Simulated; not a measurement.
# CuPt7: bonding charge in real space, part 2 of 3

For CuPt7 at its listed geometry, this session asks how the density differs from that of free atoms, which states sit where, where a hole goes and how compression changes the bonding charge.

DFT PBE, scalar-relativistic, plane waves, PAW. Earlier steps stand in the parts before.

### 5 Removing 0.5 electron a cell

A uniform background keeps the cell neutral, and the atoms stay fixed.

Contents of input.yaml:

```yaml
crystal:
  lattice:
    - [0.0, 3.89455, 3.89455]
    - [3.89455, 0.0, 3.89455]
    - [3.89455, 3.89455, 0.0]
  atoms:
    - { symbol: Cu, position: [0.0, 0.0, 0.0] }
    - { symbol: Pt, position: [0.5, 0.5, 0.5] }
    - { symbol: Pt, position: [0.5, 0.0, 0.0] }
    - { symbol: Pt, position: [0.5, 0.0, 0.5] }
    - { symbol: Pt, position: [0.0, 0.5, 0.5] }
    - { symbol: Pt, position: [0.0, 0.5, 0.0] }
    - { symbol: Pt, position: [0.5, 0.5, 0.0] }
    - { symbol: Pt, position: [0.0, 0.0, 0.5] }
total_charge: 0.5
basis:
  ecutwfc: 420
  fft_grid_basis: typed
kpoints:
  mp_grid: { grid: [8, 8, 8] }
hamiltonian:
  xc: pbe
  pseudopotentials: { kind: paw }
scf:
  occupations: { method: gaussian, width: 0.05 }
output:
  forces: true
  stress: true
  eigenvalues: true
  bader: true
  write_density: true
  volumetric_format: npy
```

Started as:

```console
$ dft run input.yaml --threads 2 --pin off --max-ram 4096MiB --backend cpu --events-out ev --progress --plain --runs-dir out
```

What it wrote:

```text
Warning: RAYON_NUM_THREADS=2 ignored (pool sized by the plan → 2); use --threads N
Engine: dft, aarch64-unknown-linux-gnu
Pseudopotentials: kind: paw
Pseudopotential: Cu, paw, valence charge 19, recommended cutoff 420 eV (normal), Cu.paw
Pseudopotential: Pt, paw, valence charge 18, recommended cutoff 420 eV (normal), Pt.paw
Functional definition: PBE
  parameter kappa = 0.804
  parameter beta = 0.06672455060314922
  exchange = pbe_x(kappa = kappa, mu = beta*pi^2/3)
  correlation = pbe_c(beta = beta)
Crystal: 8 atoms, lattice volume = 118.141 Å³
Basis set: ecut = 420 eV, 2277 PW (Γ), exchange–correlation on 80×80×80 points (8 copies of the dense FFT grid, shifted against one another)
Bands: 87, of which v1, the nominal top of the filled ones, is band 72 counted from 1 (71 counted from 0)
Symmetry: 48 space group operations
Space group: Fm-3m (ITA 225), of the structure as read, at distance tolerance 4.9e-5 Å
k-points: 29 of 512
Non-local potential: Cu, projectors of the file, l = 0: 3, l = 1: 2, l = 2: 3, l = 3: 1
Non-local potential: Pt, projectors of the file, l = 0: 3, l = 1: 2, l = 2: 2, l = 3: 1
PAW form: soft (Blöchl's): semilocal exchange-correlation on the pseudo side does not see the compensation charge
PAW one-centre angular grid: Cu, 590 points (default); XC on 64 Gauss nodes
PAW one-centre angular grid: Pt, 590 points (default); XC on 64 Gauss nodes
Initial density: superposition of atomic densities (neutral atoms scaled as one to the charged cell's electrons: chi_scale 0, normalization atom), corrected by the library's trained network
Initial wavefunctions: pseudopotential atomic-orbital guess
Functional: x = pbe(κ = 0.804, μ = 0.2195149727645171), c = pbe(β = 0.06672455060314922)
SCF iter   1: F=—  HF=-94298.178882 eV  |F-HF|=—  |Δ(HF+E_count)|=         —  Δρ=3.46e-2  dr2=1.02e0  ethr=1.77e-3  ⟨swp⟩=5.8  Hψ=8467  notcnv=0  defer=79
preconditioner: auto → Kerker (q_TF=auto, 2.821 Å⁻¹)  [metal: Δε(μ)=0.018 eV  Ē_g=8.739 eV  σ=0.050 eV  W_gap=0.20  n_scr=58 (ndim 8)  ℏωp=30.7 eV  f_vac=0.000  D(μ)=12.69/eV (n_scr^D=168)]
SCF iter   2: F=—  HF=-94298.023910 eV  |F-HF|=—  |Δ(HF+E_count)|=   1.55e-1  Δρ=5.21e-3  dr2=3.41e-2  ethr=7.03e-4  ⟨swp⟩=2.0  Hψ=3686  notcnv=0  defer=232
SCF iter   3: F=—  HF=-94297.999691 eV  |F-HF|=—  |Δ(HF+E_count)|=   2.42e-2  Δρ=4.74e-3  dr2=3.86e-2  ethr=2.36e-5  ⟨swp⟩=2.0  Hψ=4582  notcnv=0  defer=233
SCF iter   4: F=—  HF=-94297.996621 eV  |F-HF|=—  |Δ(HF+E_count)|=   3.07e-3  Δρ=1.74e-3  dr2=2.20e-3  ethr=2.36e-5  ⟨swp⟩=2.0  Hψ=3351  notcnv=0  defer=233
SCF iter   5: F=—  HF=-94297.998555 eV  |F-HF|=—  |Δ(HF+E_count)|=   1.93e-3  Δρ=1.17e-3  dr2=2.26e-3  ethr=1.52e-6  ⟨swp⟩=2.0  Hψ=4395  notcnv=0  defer=233
SCF iter   6: F=—  HF=-94297.998311 eV  |F-HF|=—  |Δ(HF+E_count)|=   2.44e-4  Δρ=4.24e-4  dr2=3.23e-4  ethr=1.52e-6  ⟨swp⟩=1.7  Hψ=2421  notcnv=0  defer=233
SCF iter   7: F=—  HF=-94297.998285 eV  |F-HF|=—  |Δ(HF+E_count)|=   2.54e-5  Δρ=5.37e-5  dr2=3.27e-6  ethr=2.24e-7  ⟨swp⟩=2.0  Hψ=3171  notcnv=0  defer=233
SCF iter   8: F=—  HF=-94297.998265 eV  |F-HF|=—  |Δ(HF+E_count)|=   1.98e-5  Δρ=4.19e-5  dr2=1.86e-6  ethr=2.26e-9  ⟨swp⟩=2.0  Hψ=3436  notcnv=0  defer=233
SCF iter   9: F=-94297.998265 eV  HF=-94297.998265 eV  |F-HF|=1.03e-8  |Δ(HF+E_count)|=   1.86e-7  Δρ=3.89e-6  dr2=1.89e-8  ethr=6.92e-11  ⟨swp⟩=7.8  Hψ=11337  notcnv=0
SCF 1 converged in 9 iterations: F = -94297.998265 eV  dr2 = 1.89e-8
SCF converged after 9 iterations
Free energy (F): -94297.998265 eV
Harris-Foulkes:  -94297.998265 eV  (|F-HF|=1.03e-8)
Internal energy: -94297.981292 eV  (E = F + TS)
E sigma→0 (E₀):  -94297.989778 eV
Entropy (-TS):   -0.016973 eV (-2.122 meV/atom)
Fermi energy:    22.380428 eV
--- Per-component energies (eV) ---
  E_band       = -1266.225379
  E_kinetic    = 4752.276834
  E_local      = -14496.544835  (includes V_loc(G=0)·N_el)
  E_nonlocal   = 1787.033627
  E_hartree    = 5697.766630
  E_xc         = -1917.763000
  E_vxc        = -2230.009457  (∫ρ·V_xc dr)
  E_paw        = -67841.593971  (= ΣΔE_a)
  E_vpaw       = -2474.526598  (= ΣTr[D̂ρ^β])
  E_aug_tail   = 0.001606  (compensation charges beyond the density's cutoff)
  E_ewald      = -22279.158183
  E_smearing   = -0.016973  (= −TS)
  E_closure    = -0.000000  (closes the sum)
  E_deformation_potential = 14.067295  (in the stress; not in F)
  Σ components = -94297.998265   (vs F -94297.998265, Δ=0.00e0)
--- Forces (eV/Å), atoms counted from 1 ---
  atom   1  Cu    -0.00000000     0.00000000     0.00000000
  atom   2  Pt     0.00000000     0.00000000     0.00000000
  atom   3  Pt     0.00000000     0.00000000     0.00000000
  atom   4  Pt     0.00000000    -0.00000000     0.00000000
  atom   5  Pt     0.00000000    -0.00000000    -0.00000000
  atom   6  Pt     0.00000000    -0.00000000    -0.00000000
  atom   7  Pt     0.00000000    -0.00000000     0.00000000
  atom   8  Pt     0.00000000    -0.00000000     0.00000000
  max |Σ_I F_I| component: 7.12e-28 eV/Å
--- Stress (GPa, compression-positive) ---
        6.499314       0.000000       0.000000
        0.000000       6.499314       0.000000
       -0.000000      -0.000000       6.499314
  P = ⅓ Tr σ = 6.4993 GPa (64.993 kbar)
--- Band table (eV; the first three rows and the last of 29) ---
  k-point 0: bands = ["-89.2369", "-76.2864", "-76.0683", "-76.0448", "-76.0448", "-76.0448", "-76.0326", "-76.0326", "-46.6241", "-46.6241", "-46.6241", "-30.6713", "-30.6713", "-30.6713", "-30.6037", "-30.4115", "-30.4115", "-30.4115", "-30.2891", "-30.2891", "-30.2891", "-30.2555", "-30.2555", "-30.2555", "-30.1697", "-30.1697", "-30.0964", "-30.0964", "-30.0964", "-30.0597", "-30.0597", "-30.0597", "12.4460", "15.1694", "15.2074", "15.2074", "15.2074", "15.6315", "15.7654", "15.7654", "16.3337", "16.3337", "16.3337", "18.5282", "18.5282", "18.5282", "18.6278", "18.6278", "18.6278", "19.2677", "19.2677", "19.4431", "19.4431", "19.4431", "20.8964", "20.8964", "21.8683", "21.8683", "21.8683", "21.9779", "21.9779", "22.0670", "22.0670", "22.0670", "22.1243", "22.4867", "22.4867", "22.6085", "22.6141", "22.6141", "22.6141", "22.7412", "22.7412", "22.7412", "23.0695", "23.0695", "23.0695", "24.3360", "24.3360", "24.3360", "28.1545", "28.1545", "28.1545", "28.5064", "31.2721", "31.2721", "31.4114"]
  k-point 1: bands = ["-89.2369", "-76.2864", "-76.0674", "-76.0457", "-76.0443", "-76.0443", "-76.0331", "-76.0331", "-46.6241", "-46.6241", "-46.6241", "-30.6645", "-30.6645", "-30.6573", "-30.5929", "-30.4157", "-30.4026", "-30.4026", "-30.2963", "-30.2887", "-30.2887", "-30.2596", "-30.2596", "-30.2530", "-30.1753", "-30.1753", "-30.1113", "-30.0985", "-30.0985", "-30.0649", "-30.0649", "-30.0624", "12.6021", "15.2173", "15.2982", "15.3267", "15.3267", "15.7269", "15.8562", "15.8562", "16.3685", "16.4307", "16.4307", "18.4402", "18.5777", "18.5777", "18.6066", "18.6066", "18.7434", "19.2825", "19.2825", "19.3192", "19.4865", "19.4865", "20.8713", "20.8713", "21.0612", "21.0908", "21.0908", "21.3965", "21.8222", "21.8222", "21.8698", "21.9524", "21.9524", "22.2918", "22.2918", "22.3980", "22.3980", "22.4488", "22.6231", "22.7422", "22.7422", "22.9813", "23.2260", "23.4413", "23.4413", "24.6813", "24.8127", "24.8127", "28.2306", "28.2306", "28.4749", "29.1824", "31.4237", "31.4237", "31.5022"]
  k-point 2: bands = ["-89.2369", "-76.2862", "-76.0650", "-76.0484", "-76.0430", "-76.0430", "-76.0344", "-76.0344", "-46.6241", "-46.6241", "-46.6240", "-30.6470", "-30.6470", "-30.6189", "-30.5624", "-30.4305", "-30.3775", "-30.3775", "-30.3143", "-30.2910", "-30.2910", "-30.2675", "-30.2675", "-30.2464", "-30.1920", "-30.1920", "-30.1506", "-30.1052", "-30.1052", "-30.0757", "-30.0757", "-30.0691", "13.0501", "15.2288", "15.6164", "15.6323", "15.6323", "15.9961", "16.1359", "16.1359", "16.4893", "16.7121", "16.7121", "18.2130", "18.4395", "18.4395", "18.7654", "18.7654", "18.9284", "19.0836", "19.4047", "19.4047", "19.5922", "19.5922", "20.0325", "20.0325", "20.0546", "20.2012", "20.8245", "20.8245", "20.9753", "20.9857", "20.9857", "21.6031", "21.6031", "21.8434", "21.8434", "21.9063", "22.0534", "22.0534", "22.6491", "22.6761", "22.6761", "22.8798", "23.9991", "24.4053", "24.4053", "25.1848", "25.3245", "25.3245", "28.4965", "28.4965", "28.7551", "31.1295", "31.4260", "31.5198", "31.5198"]
  k-point 28: bands = ["-89.2369", "-76.2857", "-76.0535", "-76.0535", "-76.0448", "-76.0445", "-76.0362", "-76.0362", "-46.6240", "-46.6240", "-46.6240", "-30.5762", "-30.5471", "-30.5471", "-30.4365", "-30.4365", "-30.4165", "-30.4023", "-30.3515", "-30.2951", "-30.2853", "-30.2853", "-30.2558", "-30.2314", "-30.2217", "-30.2217", "-30.2146", "-30.1403", "-30.1294", "-30.1294", "-30.1246", "-30.0725", "15.6228", "15.6367", "15.6367", "16.1621", "17.1166", "17.1166", "17.2904", "17.3707", "17.4076", "17.4277", "17.4277", "17.4749", "17.5520", "17.8471", "17.8824", "17.8824", "17.9921", "18.2902", "18.2902", "18.6264", "18.7749", "19.1928", "19.1928", "19.3138", "20.2633", "20.3720", "20.3720", "20.3999", "20.4969", "20.5837", "20.5837", "20.6334", "20.6334", "20.6991", "20.7294", "20.7770", "21.7246", "21.7246", "21.9402", "22.1108", "22.2745", "22.4003", "22.4003", "22.4593", "26.4048", "26.4048", "26.6430", "26.7348", "31.1530", "31.5876", "31.8848", "31.9811", "31.9811", "32.3694", "32.3694"]
--- Bader charges: 8 sites ---
  site symbol  charge [e]  shift [e]
     0     Cu      0.4927     0.0036
     1     Pt      0.0588     0.0000
     2     Pt     -0.0086     0.0006
     3     Pt     -0.0086     0.0006
     4     Pt     -0.0086     0.0006
     5     Pt     -0.0086     0.0006
     6     Pt     -0.0086     0.0006
     7     Pt     -0.0086     0.0006
  estimated error of the sums over rays = 2.1e-4 e
```

Wall time 50 s (2 threads of Arm Neoverse N1, shared host); peak memory 0.56 GiB.

Change of density for each electron removed.

Density after less before, for each carrier, in a lattice plane of the grid's cell (edges 5.51 and 5.51 Å, at 0.000 of the third edge), which holds Cu and Pt.

Ten even steps from ' ' (-94.12 × 10⁻³ per Å³) to '@' (8.77 × 10⁻³ per Å³):
```
====**%%%%%%%%%%%%%%%%########%%%%%%%%%%%%%%%%##
%%####%%%%%%%%%%%%%%##****####**##%%%%%%%%%%%%%%
%%%%%%%%%%%%%%%%%%%%%%############%%%%%%%%%%%%%%
%%%%%%%%%%%%%%%%%%%%%%%%%%%%%%%%%%%%%%%%%%%%%%%%
%%%%%%%%%%%%%%%%%%%%%%%%%%%%%%%%%%%%%%%%%%%%%%%%
%%%%%%%%%%%%%%%%%%%%%%%%%%%%%%%%%%%%%%%%%%%%%%%%
%%%%%%%%%%%%%%%%%%%%######%%%%%%%%%%%%%%######%%
@@%%%%%%%%%%%%%%%%@@@@##**##%%%%%%%%%%%%####**%%
%%%%####%%%%%%%%####%%%%########%%%%%%%%########
####****##%%%%%%##****######****##%%%%%%##****##
%%########%%%%%%%%########%%%%####%%%%%%%%####%%
@@%%**####%%%%%%%%%%%%##**##@@@@%%%%%%%%%%%%%%%%
%%%%######%%%%%%%%%%%%%%######%%%%%%%%%%%%%%%%%%
%%%%%%%%%%%%%%%%%%%%%%%%%%%%%%%%%%%%%%%%%%%%%%%%
%%%%%%%%%%%%%%%%%%%%%%%%%%%%%%%%%%%%%%%%%%%%%%%%
%%%%%%%%%%%%%%%%%%%%%%%%%%%%%%%%%%%%%%%%%%%%%%%%
%%%%%%%%%%%%%%%%############%%%%%%%%%%%%%%%%%%%%
%%%%%%%%%%%%%%%%##**####****##%%%%%%%%%%%%%%####
==##%%%%%%%%%%%%%%%%########%%%%%%%%%%%%%%%%**==
  --##%%%%%%%%%%%%@@@@%%##%%@@@@%%%%%%%%%%%%##--
```
Columns run along the first of these edges and rows up along the second, over one cell in 24 and 20 even steps from the bottom left corner. Atoms in the plane (fractional): Cu at (0.00, 0.00), Pt at (0.50, 1.00), Pt at (0.50, 0.50), Pt at (0.00, 0.50).

> Where does the doped charge go?

Outside the cores it is densest at the edge of the Pt core regions. There is almost no counter-flow of charge.

(Part 2 of 3 ends here.)
